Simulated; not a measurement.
# CCl2F2: one candidate structure

Where does CCl2F2 go from the start given, structure listed in a database for this formula (Fdd2, No. 43)?

Computed with an electronic-structure code (DFT PBE, scalar-relativistic, plane waves, PAW, unless a step's input says otherwise).

## (1) Starting point

Symmetry: Fdd2, No. 43, orthorhombic system. Conventional cell: a = 10.252 Å, b = 15.181 Å, c = 5.141 Å, α = 90.00°, β = 90.00°, γ = 90.00°. Around C (site symmetry 2) lie 2 F at 1.35 Å and 2 Cl at 1.75 Å. Cl (site symmetry 1) has 1 C at 1.75 Å in its first shell of neighbours. Around F (site symmetry 1) lie 1 C at 1.35 Å.

Coordinates:

```xyz
10
Lattice="0.0000 7.5907 2.5703 5.1261 0.0000 2.5703 5.1261 7.5907 0.0000" Properties=species:S:1:pos:R:3 pbc="T T T"
C     5.1261    7.5907    0.0184
C     2.5630    3.7953    1.3036
Cl    3.7823    8.1499    0.9896
Cl    6.4699    7.0314    0.9896
Cl    3.9068    4.3546    2.2747
Cl    6.3454   10.8268    2.2747
F     4.7079    6.5906    4.3527
F     5.5443    8.5907    4.3527
F     2.9812   10.3859    3.0675
F     7.2710    4.7954    3.0675
```

## (2) A first look at the start

File input.yaml:

```yaml
crystal:
  lattice:
    - [0.0, 7.5906684235, 2.5702921719]
    - [5.1260995881, 0.0, 2.5702921719]
    - [5.1260995881, 7.5906684235, 0.0]
  atoms:
    - { symbol: C, position: [0.00358541, 0.00358541, 0.99641459] }
    - { symbol: C, position: [0.25358541, 0.25358541, 0.24641459] }
    - { symbol: Cl, position: [0.36041003, 0.02459761, 0.7132629] }
    - { symbol: Cl, position: [0.02459761, 0.36041003, 0.90172946] }
    - { symbol: Cl, position: [0.34827054, 0.5367371, 0.22540239] }
    - { symbol: Cl, position: [0.5367371, 0.34827054, 0.88958997] }
    - { symbol: F, position: [0.82164398, 0.87181746, 0.04660717] }
    - { symbol: F, position: [0.87181746, 0.82164398, 0.25993139] }
    - { symbol: F, position: [0.99006861, 0.20339283, 0.37818254] }
    - { symbol: F, position: [0.20339283, 0.99006861, 0.42835602] }
basis:
  ecutwfc: 420
kpoints:
  mp_grid: { grid: [4, 4, 4] }
hamiltonian:
  xc: pbe
scf:
  occupations: { method: gaussian, width: 0.1 }
  lower_state_search: "off"
output:
  forces: true
  stress: true
  eigenvalues: true
```

Started as:

```console
$ dft run input.yaml --threads 1 --pin off --max-ram 2560MiB --backend cpu --events-out ev --progress --plain --runs-dir out
```

What it wrote, shortened:

```text
[...]
SCF converged after 8 iterations
Free energy (F): -8052.045633 eV
[...]
E sigma→0 (E₀):  -8052.045633 eV
Fermi energy:    2.318076 eV
[...]
--- Forces (eV/Å), atoms counted from 1 ---
  atom   1  C      0.00000000     0.00000000    -0.45769281
  atom   2  C      0.00000000     0.00000000    -0.45769281
  atom   3  Cl    -0.26347127     0.09977424     0.22098014
  atom   4  Cl     0.26347127    -0.09977424     0.22098014
  atom   5  Cl     0.26347127     0.09977424     0.22098014
  atom   6  Cl    -0.26347127    -0.09977424     0.22098014
  atom   7  F     -0.03779436    -0.08378490     0.00787153
  atom   8  F      0.03779436     0.08378490     0.00787153
[...]
--- Stress (GPa, compression-positive) ---
        2.271054       0.000000       0.000000
        0.000000       1.565683       0.000000
        0.000000       0.000000       1.757013
  P = ⅓ Tr σ = 1.8646 GPa (18.646 kbar)
--- Band table (eV; the first three rows and the last of 18) ---
[...]
```

Wall time 5.7 s (1 thread of Intel Xeon 6975P-C (Granite Rapids), shared host); peak memory 0.5 GiB.

From the probe: pressure 1.9 GPa, largest force 0.46 eV/Å, gap on this mesh 5.73 eV. With stress or forces this large, a rough relaxation on a coarse mesh goes ahead of the careful one.

## (3) Rough relaxation on the coarse mesh

Changes to input.yaml since step 2:

```diff
@@ -29 +29,6 @@
   eigenvalues: true
+relax:
+  adjacent_minimum: "off"
+  f_tol: 0.04
+  max_steps: 70
+  cell: { stress_tol: 0.4 }
```

Started as:

```console
$ dft run input.yaml --threads 1 --pin off --max-ram 2560MiB --backend cpu --events-out ev --progress --plain --runs-dir out
```

What it wrote:

```text
Warning: RAYON_NUM_THREADS=1 ignored (pool sized by the plan → 1); use --threads N
Engine: dft, x86_64-unknown-linux-gnu
Pseudopotentials: kind: paw
Pseudopotential: C, paw, valence charge 4, recommended cutoff 420 eV (normal), C.paw
Pseudopotential: Cl, paw, valence charge 7, recommended cutoff 420 eV (normal), Cl.paw
Pseudopotential: F, paw, valence charge 7, recommended cutoff 420 eV (normal), F.paw
Functional definition: PBE
  parameter kappa = 0.804
  parameter beta = 0.06672455060314922
  exchange = pbe_x(kappa = kappa, mu = beta*pi^2/3)
  correlation = pbe_c(beta = beta)
Crystal: 10 atoms, lattice volume = 200.023 Å³
Basis set: ecut = 420 eV, 3921 PW (Γ), exchange–correlation on 108×80×128 points (8 copies of the dense FFT grid, shifted against one another)
Bands: 42, of which v1, the nominal top of the filled ones, is band 32 counted from 1 (31 counted from 0)
Symmetry: 4 space group operations
Space group: Fdd2 (ITA 43), of the structure as read, at distance tolerance 5.8e-5 Å
k-points: 18 of 64 (time reversal used)
Non-local potential: C, projectors of the file, l = 0: 2, l = 1: 2, l = 2: 1
Non-local potential: Cl, projectors of the file, l = 0: 2, l = 1: 2, l = 2: 2
Non-local potential: F, projectors of the file, l = 0: 2, l = 1: 2, l = 2: 1
PAW form: soft (Blöchl's): semilocal exchange-correlation on the pseudo side does not see the compensation charge
PAW one-centre angular grid: C, 110 points (default); XC on 64 Gauss nodes
PAW one-centre angular grid: Cl, 110 points (default); XC on 64 Gauss nodes
PAW one-centre angular grid: F, 110 points (default); XC on 64 Gauss nodes
Initial density: superposition of atomic densities (neutral atoms: chi_scale 0, normalization atom), corrected by the library's trained network
Initial wavefunctions: pseudopotential atomic-orbital guess
Functional: x = pbe(κ = 0.804, μ = 0.2195149727645171), c = pbe(β = 0.06672455060314922)
SCF iter   1: F=—  HF=-8052.052205 eV  |F-HF|=—  |Δ(HF+E_count)|=         —  Δρ=3.15e-3  dr2=2.45e-2  ethr=1.77e-3  ⟨swp⟩=6.6  Hψ=3344  notcnv=0
preconditioner: auto → Resta (q_TF=auto, 2.256 Å⁻¹)  ε∞=3.2  [insulator: Δε(μ)=5.765 eV  Ē_g=13.290 eV  σ=0.100 eV  W_gap=1.00  n_scr=38 (ndim 8)  ℏωp=19.6 eV  f_vac=0.185  D(μ)=0.00/eV (n_scr^D=0)  ε∞_Penn≈3.2]
SCF iter   2: F=—  HF=-8052.046079 eV  |F-HF|=—  |Δ(HF+E_count)|=   6.13e-3  Δρ=1.64e-3  dr2=4.16e-3  ethr=3.83e-5  ⟨swp⟩=2.1  Hψ=1348  notcnv=0
SCF iter   3: F=—  HF=-8052.045606 eV  |F-HF|=—  |Δ(HF+E_count)|=   4.73e-4  Δρ=5.09e-4  dr2=7.02e-4  ethr=6.49e-6  ⟨swp⟩=3.0  Hψ=1242  notcnv=0
SCF iter   4: F=—  HF=-8052.045542 eV  |F-HF|=—  |Δ(HF+E_count)|=   6.39e-5  Δρ=1.73e-4  dr2=7.52e-5  ethr=1.10e-6  ⟨swp⟩=2.2  Hψ=1049  notcnv=0
SCF iter   5: F=—  HF=-8052.045637 eV  |F-HF|=—  |Δ(HF+E_count)|=   9.50e-5  Δρ=1.26e-4  dr2=2.69e-5  ethr=1.18e-7  ⟨swp⟩=2.0  Hψ=1218  notcnv=0
SCF iter   6: F=—  HF=-8052.045632 eV  |F-HF|=—  |Δ(HF+E_count)|=   5.56e-6  Δρ=2.72e-5  dr2=1.42e-6  ethr=4.20e-8  ⟨swp⟩=2.0  Hψ=1071  notcnv=0
SCF iter   7: F=—  HF=-8052.045633 eV  |F-HF|=—  |Δ(HF+E_count)|=   1.07e-6  Δρ=6.40e-6  dr2=1.25e-7  ethr=2.22e-9  ⟨swp⟩=2.9  Hψ=1220  notcnv=0
SCF iter   8: F=-8052.045633 eV  HF=-8052.045633 eV  |F-HF|=6.93e-9  |Δ(HF+E_count)|=   2.89e-8  Δρ=1.57e-6  dr2=5.98e-9  ethr=1.56e-10  ⟨swp⟩=9.9  Hψ=3275  notcnv=0
SCF 1 converged in 8 iterations: F = -8052.045633 eV  dr2 = 5.98e-9
relax step   1: F+E_penalty+E_count = -8052.04563286 eV  Δ(F+E_penalty+E_count) = +0.000e0 eV  max|allowed force component| = 4.577e-1 eV/Å  Δτ_max = 0.0000 Å  P = +1.865 GPa  Ω = 200.023 Å³  (8 SCF iters, dr2 threshold 1.00e-7 eV, accepted)
Crystal: 10 atoms, lattice volume = 223.223 Å³
Basis set: ecut = 420 eV, 4311 PW (Γ), exchange–correlation on 108×80×128 points (8 copies of the dense FFT grid, shifted against one another)
Initial density: handed on by an earlier stage of this run
Initial wavefunctions: those handed on with the density
iter 1 solved again at ethr=2.39e-4 eV; its pass at ethr=3.10e-3 eV (dr2=1.53e-1 eV) is discarded
SCF iter   1: F=—  HF=-8052.093603 eV  |F-HF|=—  |Δ(HF+E_count)|=         —  Δρ=1.64e-2  dr2=1.53e-1  ethr=2.39e-4  ⟨swp⟩=1.0  Hψ=3591  notcnv=0
preconditioner: auto → Resta (q_TF=auto, 2.215 Å⁻¹)  ε∞=3.0  [insulator: Δε(μ)=5.740 eV  Ē_g=13.195 eV  σ=0.100 eV  W_gap=1.00  n_scr=38 (ndim 8)  ℏωp=18.6 eV  f_vac=0.285  D(μ)=0.00/eV (n_scr^D=0)  ε∞_Penn≈3.0]
SCF iter   2: F=—  HF=-8052.074516 eV  |F-HF|=—  |Δ(HF+E_count)|=   1.91e-2  Δρ=7.61e-3  dr2=2.89e-2  ethr=2.38e-4  ⟨swp⟩=3.0  Hψ=1422  notcnv=0
SCF iter   3: F=—  HF=-8052.075536 eV  |F-HF|=—  |Δ(HF+E_count)|=   1.02e-3  Δρ=2.10e-3  dr2=4.68e-3  ethr=4.51e-5  ⟨swp⟩=3.0  Hψ=1469  notcnv=0
SCF iter   4: F=—  HF=-8052.075188 eV  |F-HF|=—  |Δ(HF+E_count)|=   3.48e-4  Δρ=4.42e-4  dr2=4.28e-4  ethr=7.31e-6  ⟨swp⟩=2.0  Hψ=1101  notcnv=0
SCF iter   5: F=—  HF=-8052.075311 eV  |F-HF|=—  |Δ(HF+E_count)|=   1.23e-4  Δρ=1.86e-4  dr2=7.03e-5  ethr=6.69e-7  ⟨swp⟩=2.9  Hψ=1367  notcnv=0
SCF iter   6: F=—  HF=-8052.075327 eV  |F-HF|=—  |Δ(HF+E_count)|=   1.57e-5  Δρ=4.40e-5  dr2=4.81e-6  ethr=1.10e-7  ⟨swp⟩=2.9  Hψ=1259  notcnv=0
SCF iter   7: F=-8052.075331 eV  HF=-8052.075331 eV  |F-HF|=2.03e-7  |Δ(HF+E_count)|=   3.61e-6  Δρ=7.96e-6  dr2=1.90e-7  ethr=1.56e-9  ⟨swp⟩=9.4  Hψ=3475  notcnv=0
SCF 2 converged in 7 iterations: F = -8052.075331 eV  dr2 = 1.90e-7
relax step   2: F+E_penalty+E_count = -8052.07533089 eV  Δ(F+E_penalty+E_count) = -2.970e-2 eV  max|allowed force component| = 3.572e-1 eV/Å  Δτ_max = 0.0593 Å  P = +0.493 GPa  Ω = 223.223 Å³  energy of the carried Pulay correction = -4.096e-2 eV  (7 SCF iters, dr2 threshold 1.00e-6 eV, accepted)
Crystal: 10 atoms, lattice volume = 220.073 Å³
Basis set: ecut = 420 eV, 4291 PW (Γ), exchange–correlation on 108×80×128 points (8 copies of the dense FFT grid, shifted against one another)
iter 1 solved again at ethr=1.35e-5 eV; its pass at ethr=3.10e-3 eV (dr2=8.62e-3 eV) is discarded
SCF iter   1: F=—  HF=-8052.092510 eV  |F-HF|=—  |Δ(HF+E_count)|=         —  Δρ=2.99e-3  dr2=8.51e-3  ethr=1.35e-5  ⟨swp⟩=1.6  Hψ=3439  notcnv=0
preconditioner: auto → Resta (q_TF=auto, 2.221 Å⁻¹)  ε∞=3.0  [insulator: Δε(μ)=5.698 eV  Ē_g=13.145 eV  σ=0.100 eV  W_gap=1.00  n_scr=38 (ndim 8)  ℏωp=18.7 eV  f_vac=0.258  D(μ)=0.00/eV (n_scr^D=0)  ε∞_Penn≈3.0]
SCF iter   2: F=—  HF=-8052.090744 eV  |F-HF|=—  |Δ(HF+E_count)|=   1.77e-3  Δρ=1.26e-3  dr2=8.62e-4  ethr=1.33e-5  ⟨swp⟩=2.8  Hψ=1086  notcnv=0
SCF iter   3: F=—  HF=-8052.090821 eV  |F-HF|=—  |Δ(HF+E_count)|=   7.69e-5  Δρ=4.22e-4  dr2=1.47e-4  ethr=1.35e-6  ⟨swp⟩=2.1  Hψ=1188  notcnv=0
SCF iter   4: F=—  HF=-8052.090828 eV  |F-HF|=—  |Δ(HF+E_count)|=   6.30e-6  Δρ=1.09e-4  dr2=1.95e-5  ethr=2.30e-7  ⟨swp⟩=2.4  Hψ=1258  notcnv=0
SCF iter   5: F=—  HF=-8052.090826 eV  |F-HF|=—  |Δ(HF+E_count)|=   1.67e-6  Δρ=3.71e-5  dr2=2.86e-6  ethr=3.05e-8  ⟨swp⟩=2.0  Hψ=1172  notcnv=0
SCF iter   6: F=-8052.090827 eV  HF=-8052.090826 eV  |F-HF|=1.78e-7  |Δ(HF+E_count)|=   4.82e-7  Δρ=1.08e-5  dr2=2.68e-7  ethr=1.56e-9  ⟨swp⟩=6.5  Hψ=3138  notcnv=0
SCF 3 converged in 6 iterations: F = -8052.090827 eV  dr2 = 2.68e-7
relax step   3: F+E_penalty+E_count = -8052.09082655 eV  Δ(F+E_penalty+E_count) = -1.550e-2 eV  max|allowed force component| = 2.851e-1 eV/Å  Δτ_max = 0.0167 Å  P = +0.252 GPa  Ω = 220.073 Å³  energy of the carried Pulay correction = -3.566e-2 eV  (6 SCF iters, dr2 threshold 1.00e-6 eV, accepted)
[... 9 lines left out ...]
relax step   4: F+E_penalty+E_count = -8052.09449607 eV  Δ(F+E_penalty+E_count) = -3.670e-3 eV  max|allowed force component| = 1.411e-1 eV/Å  Δτ_max = 0.0086 Å  P = -0.063 GPa  Ω = 220.129 Å³  energy of the carried Pulay correction = -3.575e-2 eV  (5 SCF iters, dr2 threshold 1.00e-6 eV, accepted)
[... 9 lines left out ...]
relax step   5: F+E_penalty+E_count = -8052.09522599 eV  Δ(F+E_penalty+E_count) = -7.299e-4 eV  max|allowed force component| = 2.783e-2 eV/Å  Δτ_max = 0.0041 Å  P = +0.030 GPa  Ω = 220.079 Å³  energy of the carried Pulay correction = -3.567e-2 eV  (5 SCF iters, dr2 threshold 1.00e-6 eV, accepted)
[... 11 lines left out ...]
relax step   6: F+E_penalty+E_count = -8052.15848380 eV  Δ(F+E_penalty+E_count) = -6.326e-2 eV  max|allowed force component| = 2.489e-2 eV/Å  Δτ_max = 0.0000 Å  P = +0.517 GPa  Ω = 220.079 Å³  stress off target by 5.60e-1 GPa  SCF on the basis re-selected at this cell (its energy is not comparable with the rows above)  (6 SCF iters)
[... 13 lines left out ...]
relax step   7: F+E_penalty+E_count = -8052.16219816 eV  Δ(F+E_penalty+E_count) = -3.714e-3 eV  max|allowed force component| = 1.818e-2 eV/Å  Δτ_max = 0.0221 Å  P = +0.259 GPa  Ω = 229.529 Å³  energy of the carried Pulay correction = -1.886e-2 eV  (7 SCF iters, dr2 threshold 7.85e-7 eV, accepted)
[... 13 lines left out ...]
relax step   8: F+E_penalty+E_count = -8052.13819393 eV  Δ(F+E_penalty+E_count) = +2.400e-2 eV  max|allowed force component| = 1.998e-2 eV/Å  Δτ_max = 0.0294 Å  P = +0.063 GPa  Ω = 242.080 Å³  energy of the carried Pulay correction = -5.406e-2 eV  (8 SCF iters, accepted)
Basis set: ecut = 420 eV, 4729 PW (Γ), exchange–correlation on 120×90×144 points (8 copies of the dense FFT grid, shifted against one another)
iter 1 solved again at ethr=8.73e-7 eV; its pass at ethr=3.10e-3 eV (dr2=5.59e-4 eV) is discarded
SCF iter   1: F=—  HF=-8052.192310 eV  |F-HF|=—  |Δ(HF+E_count)|=         —  Δρ=8.68e-4  dr2=2.64e-4  ethr=8.73e-7  ⟨swp⟩=3.0  Hψ=4941  notcnv=0
preconditioner: auto → Resta (q_TF=auto, 2.186 Å⁻¹)  ε∞=2.9  [insulator: Δε(μ)=5.631 eV  Ē_g=13.042 eV  σ=0.100 eV  W_gap=1.00  n_scr=38 (ndim 8)  ℏωp=17.9 eV  f_vac=0.322  D(μ)=0.00/eV (n_scr^D=0)  ε∞_Penn≈2.9]
SCF iter   2: F=—  HF=-8052.198524 eV  |F-HF|=—  |Δ(HF+E_count)|=   6.21e-3  Δρ=3.69e-4  dr2=6.00e-5  ethr=4.13e-7  ⟨swp⟩=2.0  Hψ=1305  notcnv=0
SCF iter   3: F=—  HF=-8052.200621 eV  |F-HF|=—  |Δ(HF+E_count)|=   2.10e-3  Δρ=1.55e-4  dr2=7.12e-6  ethr=9.37e-8  ⟨swp⟩=2.0  Hψ=1060  notcnv=0
SCF iter   4: F=—  HF=-8052.201009 eV  |F-HF|=—  |Δ(HF+E_count)|=   3.88e-4  Δρ=1.26e-5  dr2=2.91e-7  ethr=1.11e-8  ⟨swp⟩=2.1  Hψ=1320  notcnv=0
SCF iter   5: F=—  HF=-8052.201000 eV  |F-HF|=—  |Δ(HF+E_count)|=   8.42e-6  Δρ=2.79e-6  dr2=1.40e-8  ethr=4.54e-10  ⟨swp⟩=2.0  Hψ=1125  notcnv=0
SCF iter   6: F=-8052.201000 eV  HF=-8052.201000 eV  |F-HF|=1.39e-9  |Δ(HF+E_count)|=   8.22e-9  Δρ=6.84e-7  dr2=8.09e-10  ethr=1.00e-11  ⟨swp⟩=5.9  Hψ=2918  notcnv=0
SCF 9 converged in 6 iterations: F = -8052.201000 eV  dr2 = 8.09e-10
relax step   9: F+E_penalty+E_count = -8052.20100045 eV  Δ(F+E_penalty+E_count) = -6.281e-2 eV  max|allowed force component| = 1.696e-2 eV/Å  Δτ_max = 0.0000 Å  P = +0.209 GPa  Ω = 242.080 Å³  stress off target by 2.28e-1 GPa  SCF on the basis re-selected at this cell (its energy is not comparable with the rows above)  (6 SCF iters)
basis re-selected at this cell: Δ(F+E_penalty+E_count) = -6.281e-2 eV, ΔP = +0.146 GPa vs the last step (what re-selecting the basis moved, of the pressure what is left beyond the Pulay correction that the steps carried, after the strain that the cell walked since its last selection, with what the two solves' SCF thresholds leave and, on support functions, any second-order correction that the steps lacked; it is no measure of the basis error at this ecutwfc). The dense FFT grid was sized anew with the basis: this SCF ran on 60×45×72 points, the steps before it on 60×40×64, so part of this shift can come from that change (see relax.cell in the input reference). This SCF's stress stands 2.28e-1 GPa from its target on what of the cell is left free (relax.cell.stress_tol is 4.00e-1 GPa) and its largest allowed force component is 1.70e-2 eV/Å (relax.f_tol is 4.00e-2 eV/Å): within both
SCF converged after 6 iterations
Free energy (F): -8052.201000 eV
Harris-Foulkes:  -8052.201000 eV  (|F-HF|=1.39e-9)
Internal energy: -8052.201000 eV  (E = F + TS)
E sigma→0 (E₀):  -8052.201000 eV
Fermi energy:    0.932198 eV
--- Per-component energies (eV) ---
  E_band       = -604.724334
  E_kinetic    = 1636.974803
  E_local      = -5669.607484  (includes V_loc(G=0)·N_el)
  E_nonlocal   = 458.923352
  E_hartree    = 2118.267938
  E_xc         = -835.492455
  E_vxc        = -1005.344410  (∫ρ·V_xc dr)
  E_paw        = -3635.332450  (= ΣΔE_a)
  E_vpaw       = -262.216023  (= ΣTr[D̂ρ^β])
  E_aug_tail   = 0.008547  (compensation charges beyond the density's cutoff)
  E_ewald      = -2125.943253
  E_smearing   = -0.000000  (= −TS)
  E_closure    = 0.000000  (closes the sum)
  Σ components = -8052.201000   (vs F -8052.201000, Δ=0.00e0)
--- Forces (eV/Å), atoms counted from 1 ---
  atom   1  C      0.00000000     0.00000000     0.01626137
  atom   2  C      0.00000000     0.00000000     0.01626137
  atom   3  Cl    -0.01195062     0.00653850     0.00297440
  atom   4  Cl     0.01195062    -0.00653850     0.00297440
  atom   5  Cl     0.01195062     0.00653850     0.00297440
  atom   6  Cl    -0.01195062    -0.00653850     0.00297440
  atom   7  F     -0.00524511    -0.01696188    -0.01109634
  atom   8  F      0.00524511     0.01696188    -0.01109634
  atom   9  F      0.00524511    -0.01696188    -0.01109634
  atom  10  F     -0.00524511     0.01696188    -0.01109634
  max |Σ_I F_I| component: 3.50e-5 eV/Å
--- Stress (GPa, compression-positive) ---
        0.221775       0.000000       0.000000
        0.000000       0.227873       0.000000
        0.000000       0.000000       0.178104
  P = ⅓ Tr σ = 0.2093 GPa (2.093 kbar)
--- Band table (eV; the first three rows and the last of 18) ---
  k-point 0: bands = ["-27.1564", "-27.1484", "-25.4687", "-25.4594", "-17.0175", "-17.0074", "-15.6293", "-15.6292", "-11.4040", "-11.2329", "-9.0972", "-9.0891", "-8.2630", "-8.1702", "-8.0424", "-8.0282", "-5.4976", "-5.3410", "-5.3022", "-5.2619", "-4.8554", "-4.7429", "-3.8072", "-3.7992", "-3.0155", "-2.8753", "-2.8549", "-2.4223", "-2.3405", "-2.2226", "-2.0533", "-1.9609", "3.8291", "4.0378", "4.8886", "5.0594", "5.2212", "6.2918", "7.1803", "7.1803", "7.5757", "8.1597"]
  k-point 1: bands = ["-27.1551", "-27.1490", "-25.4677", "-25.4604", "-17.0217", "-17.0044", "-15.6406", "-15.6405", "-11.3393", "-11.2508", "-9.1062", "-9.0900", "-8.2245", "-8.1760", "-8.0365", "-8.0324", "-5.4682", "-5.3523", "-5.2850", "-5.2738", "-4.8393", "-4.7580", "-3.8364", "-3.8265", "-3.0942", "-3.0190", "-2.7745", "-2.5045", "-2.3041", "-2.2253", "-1.9995", "-1.9420", "3.8942", "3.9090", "4.9802", "5.0164", "5.8133", "6.4598", "6.7789", "7.5380", "7.5885", "7.8665"]
  k-point 2: bands = ["-27.1534", "-27.1500", "-25.4662", "-25.4617", "-17.0257", "-17.0015", "-15.6519", "-15.6515", "-11.2800", "-11.2622", "-9.1148", "-9.0906", "-8.1940", "-8.1839", "-8.0379", "-8.0160", "-5.4269", "-5.3724", "-5.3044", "-5.2607", "-4.8250", "-4.7793", "-3.8783", "-3.8565", "-3.1562", "-3.1293", "-2.6793", "-2.5576", "-2.3411", "-2.2330", "-1.9243", "-1.9158", "3.7877", "3.8695", "4.9846", "5.1208", "6.4158", "6.6490", "7.2001", "7.3541", "7.5450", "7.9249"]
  k-point 17: bands = ["-27.1520", "-27.1520", "-25.4641", "-25.4641", "-16.9953", "-16.9953", "-15.6811", "-15.6811", "-11.2643", "-11.2643", "-9.0919", "-9.0919", "-8.1736", "-8.1736", "-7.9674", "-7.9674", "-5.4004", "-5.4004", "-5.2882", "-5.2882", "-4.8020", "-4.8020", "-4.0159", "-4.0159", "-3.1082", "-3.1082", "-2.7455", "-2.7455", "-2.2031", "-2.2031", "-1.8829", "-1.8829", "3.8034", "3.8034", "5.3878", "5.3878", "6.5882", "6.5882", "6.5991", "6.5991", "7.6638", "7.6638"]
--- Relaxed structure (7 steps of the walk, 7 accepted, 2 SCFs on fresh bases) ---
  F+E_penalty+E_count = -8052.20100045 eV   max|allowed force component| = 1.696e-2 eV/Å   (the final SCF, on the basis selected at the relaxed cell)
  cell:  # Å, volume = 242.0796 Å³
    - [0.0, 8.15825987377824, 2.730734728083362]
    - [5.43314287638447, 0.0, 2.730734728083362]
    - [5.43314287638447, 8.15825987377824, 0.0]
  atoms:
    - { symbol: C, position: [0.0015919263254761903, 0.0015919263254760793, 0.9984080736745237] }
    - { symbol: C, position: [0.2515919263254761, 0.2515919263254761, 0.2484080736745239] }
    - { symbol: Cl, position: [0.3430483961223476, 0.024801146830764703, 0.725523319414157] }
    - { symbol: Cl, position: [0.02480114683076476, 0.3430483961223475, 0.9066271376327304] }
    - { symbol: Cl, position: [0.34337286236726955, 0.5244766805858427, 0.22519885316923527] }
    - { symbol: Cl, position: [0.524476680585843, 0.3433728623672694, 0.9069516038776524] }
    - { symbol: F, position: [0.8330852041468323, 0.8795278165745793, 0.0438276302891214] }
    - { symbol: F, position: [0.8795278165745795, 0.8330852041468322, 0.24355934898946685] }
    - { symbol: F, position: [1.006440651010533, 0.2061723697108785, 0.3704721834254209] }
    - { symbol: F, position: [0.20617236971087866, 1.0064406510105328, 0.4169147958531678] }
```

It took 62 s on 1 thread of Intel Xeon 6975P-C (Granite Rapids), shared host; peak memory 0.59 GiB.

Relaxation path:

| step | E - E(step 1) (eV/cell) | largest force component (eV/Å) | pressure (GPa) | volume (Å³) |
| --- | --- | --- | --- | --- |
| 1 | 0.0000 | 0.4577 | 1.86 | 200.02 |
| 2 | -0.0297 | 0.3572 | 0.49 | 223.22 |
| 3 | -0.0452 | 0.2851 | 0.25 | 220.07 |
| 4 | -0.0489 | 0.1411 | -0.06 | 220.13 |
| 5 | -0.0496 | 0.0278 | 0.03 | 220.08 |
| 6 | -0.1129 | 0.0249 | 0.52 | 220.08 |
| 7 | -0.1166 | 0.0182 | 0.26 | 229.53 |
| 8 | -0.0926 | 0.0200 | 0.06 | 242.08 |
| 9 | -0.1554 | 0.0170 | 0.21 | 242.08 |

Step 1 is the start. Steps 6, 9 each repeat the geometry before them on a plane-wave basis chosen anew, so the energy can jump there without any move. The walk judges its steps with a correction for the finite basis (Pulay term) that this column leaves out, so accepted steps can climb here and lower ones be refused.

Lengths and angles in the start's conventional setting:

|  | before | after | change |
| --- | --- | --- | --- |
| a (Å) | 10.252 | 10.866 | +6.0 % |
| b (Å) | 15.181 | 16.317 | +7.5 % |
| c (Å) | 5.141 | 5.461 | +6.2 % |
| volume (Å³/atom) | 20.00 | 24.21 | +21.0 % |
| shortest distance (Å) | 1.351 | 1.346 | -0.4 % |
| space group (0.01 Å) | Fdd2 | Fdd2 | same |

The end holds layers, chains or molecules that no bond joins, and this functional has no dispersion term, so the space between them comes out too large.

The run keeps the 4 symmetry operations of the start, so it could not have lowered the symmetry.

(Part 1 of 3 ends here.)
